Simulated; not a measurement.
**Be2HgN2: one candidate structure**

Aim: relax Be2HgN2 from this start, CaSi2Ni2 type (I4/mmm, No. 139), and see where it ends.

A COD entry behind a cell of this session may itself be a prediction, so a difference from it is no test against experiment.

Computed with an electronic-structure code (DFT PBE, scalar-relativistic, plane waves, PAW, unless a step's input says otherwise).

1 further run of the same task is left out (it didn't finish). Runs told in other sessions of the task aren't counted.

## (1) The structure to begin with

The structure is tetragonal, space group I4/mmm (No. 139). Conventional cell: a = 3.542 Å, b = 3.542 Å, c = 8.591 Å, α = 90.00°, β = 90.00°, γ = 90.00°. Be (site symmetry 4mm) is surrounded by 4 N at 2.05 Å and 1 Be at 2.21 Å. Around Hg (site symmetry 4/mmm) lie 8 Be at 2.74 Å and 8 N at 2.78 Å. Around N (site symmetry -4m2) lie 4 Be at 2.05 Å and 4 Hg at 2.78 Å.

Coordinates:

```cif
data_structure
_symmetry_space_group_name_H-M 'I4/mmm'
_symmetry_Int_Tables_number 139
_cell_length_a 3.5416
_cell_length_b 3.5416
_cell_length_c 8.5915
_cell_angle_alpha 90.000
_cell_angle_beta 90.000
_cell_angle_gamma 90.000
_cell_volume 107.76
loop_
_atom_site_label
_atom_site_type_symbol
_atom_site_symmetry_multiplicity
_atom_site_Wyckoff_symbol
_atom_site_fract_x
_atom_site_fract_y
_atom_site_fract_z
_atom_site_occupancy
Be1 Be 4 e 0.00000 0.00000 0.37110 1
Hg1 Hg 2 a 0.00000 0.00000 0.00000 1
N1 N 4 d 0.50000 0.00000 0.25000 1
```

## (2) Probe: one point at the start

The input, input.yaml:

```yaml
crystal:
  lattice:
    - [-1.7707962533, 1.7707962533, 4.2957465167]
    - [1.7707962533, -1.7707962533, 4.2957465167]
    - [1.7707962533, 1.7707962533, -4.2957465167]
  atoms:
    - { symbol: Be, position: [0.3711, 0.3711, 0.0] }
    - { symbol: Be, position: [0.6289, 0.6289, 0.0] }
    - { symbol: Hg, position: [0.0, 0.0, 0.0] }
    - { symbol: "N", position: [0.25, 0.75, 0.5] }
    - { symbol: "N", position: [0.75, 0.25, 0.5] }
basis:
  ecutwfc: 420
kpoints:
  mp_grid: { grid: [8, 8, 8] }
hamiltonian:
  xc: pbe
scf:
  occupations: { method: gaussian, width: 0.1 }
  lower_state_search: "off"
output:
  forces: true
  stress: true
  eigenvalues: true
```

On the command line:

```sh
dft run input.yaml --threads 1 --pin off --max-ram 2560MiB --backend cpu --events-out ev --progress --plain --runs-dir out
```

The log of the run, shortened:

```text
Warning: RAYON_NUM_THREADS=1 ignored (pool sized by the plan → 1); use --threads N
[...]
Pseudopotentials: kind: paw
Pseudopotential: Be, paw, valence charge 2, recommended cutoff 420 eV (normal), Be.paw
Pseudopotential: Hg, paw, valence charge 20, recommended cutoff 420 eV (normal), Hg.paw
Pseudopotential: N, paw, valence charge 5, recommended cutoff 420 eV (normal), N.paw
Functional definition: PBE
[...]
Crystal: 5 atoms, lattice volume = 53.881 Å³
Basis set: ecut = 420 eV, 1071 PW (Γ), exchange–correlation on 72×72×72 points (8 copies of the dense FFT grid, shifted against one another)
Bands: 22, of which v1, the nominal top of the filled ones, is band 17 counted from 1 (16 counted from 0)
Symmetry: 16 space group operations
[...]
SCF converged after 6 iterations
Free energy (F): -14761.846655 eV
[...]
E sigma→0 (E₀):  -14761.839365 eV
Entropy (-TS):   -0.014580 eV (-2.916 meV/atom)
Fermi energy:    10.938982 eV
[...]
--- Forces (eV/Å), atoms counted from 1 ---
  atom   1  Be     0.00000000     0.00000000    -3.06448454
  atom   2  Be     0.00000000    -0.00000000     3.06448454
  atom   3  Hg     0.00000000     0.00000000     0.00000000
  atom   4  N      0.00000000     0.00000000     0.00000000
  atom   5  N      0.00000000     0.00000000     0.00000000
[...]
--- Stress (GPa, compression-positive) ---
      -14.387131      -0.000000       0.000000
       -0.000000     -14.387131       0.000000
        0.000000       0.000000       1.123908
  P = ⅓ Tr σ = -9.2168 GPa (-92.168 kbar)
--- Band table (eV; the first three rows and the last of 59) ---
[... band rows left out ...]
[...]
```

It took 4.2 s on 1 thread of Arm Neoverse V1, shared host; peak memory 0.36 GiB.

The probe gives pressure -9.2 GPa, largest force 3.06 eV/Å, gap on this mesh none (metal). Stress or forces are large, so a loose relaxation on a coarse mesh comes first.

(Part 1 of 3 ends here.)
